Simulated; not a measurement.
A run of the program:

The input input.yaml:

```yaml
crystal:
  lattice:
    - [4.482767, 0.0, 0.0]
    - [0.0, 4.482767, 0.0]
    - [0.0, 0.0, 4.482767]
  atoms:
    - { symbol: In, position: [0.5, 0.5, 0.0] }
    - { symbol: In, position: [0.5, 0.0, 0.5] }
    - { symbol: In, position: [0.0, 0.5, 0.5] }
    - { symbol: Cu, position: [0.0, 0.0, 0.0] }
hamiltonian:
  xc: pbe
  pseudopotentials: { kind: nc, source: spms }
kpoints:
  mp_grid: { grid: [6, 6, 6] }
scf:
  occupations: { method: fermi_dirac, width: 0.05 }
output:
  forces: true
  stress: true
  eigenvalues: true
```

Potentials or basis: SPMS NC.

Command:

```bash
$ dft run input.yaml --threads 2 --pin off --max-ram 5632MiB --backend cpu --events-out ev --progress --plain --runs-dir out
```

Hardware: 2 threads of Arm Neoverse V1, with other jobs on the host.

Question: How long does it take, and how much memory?

Answer: Wall time 5.5 s on 2 threads of Arm Neoverse V1, with other jobs on the host, peak memory 0.48 GiB. Counts: scf iterations 10, plane waves 6031, k points 20, bands 35.
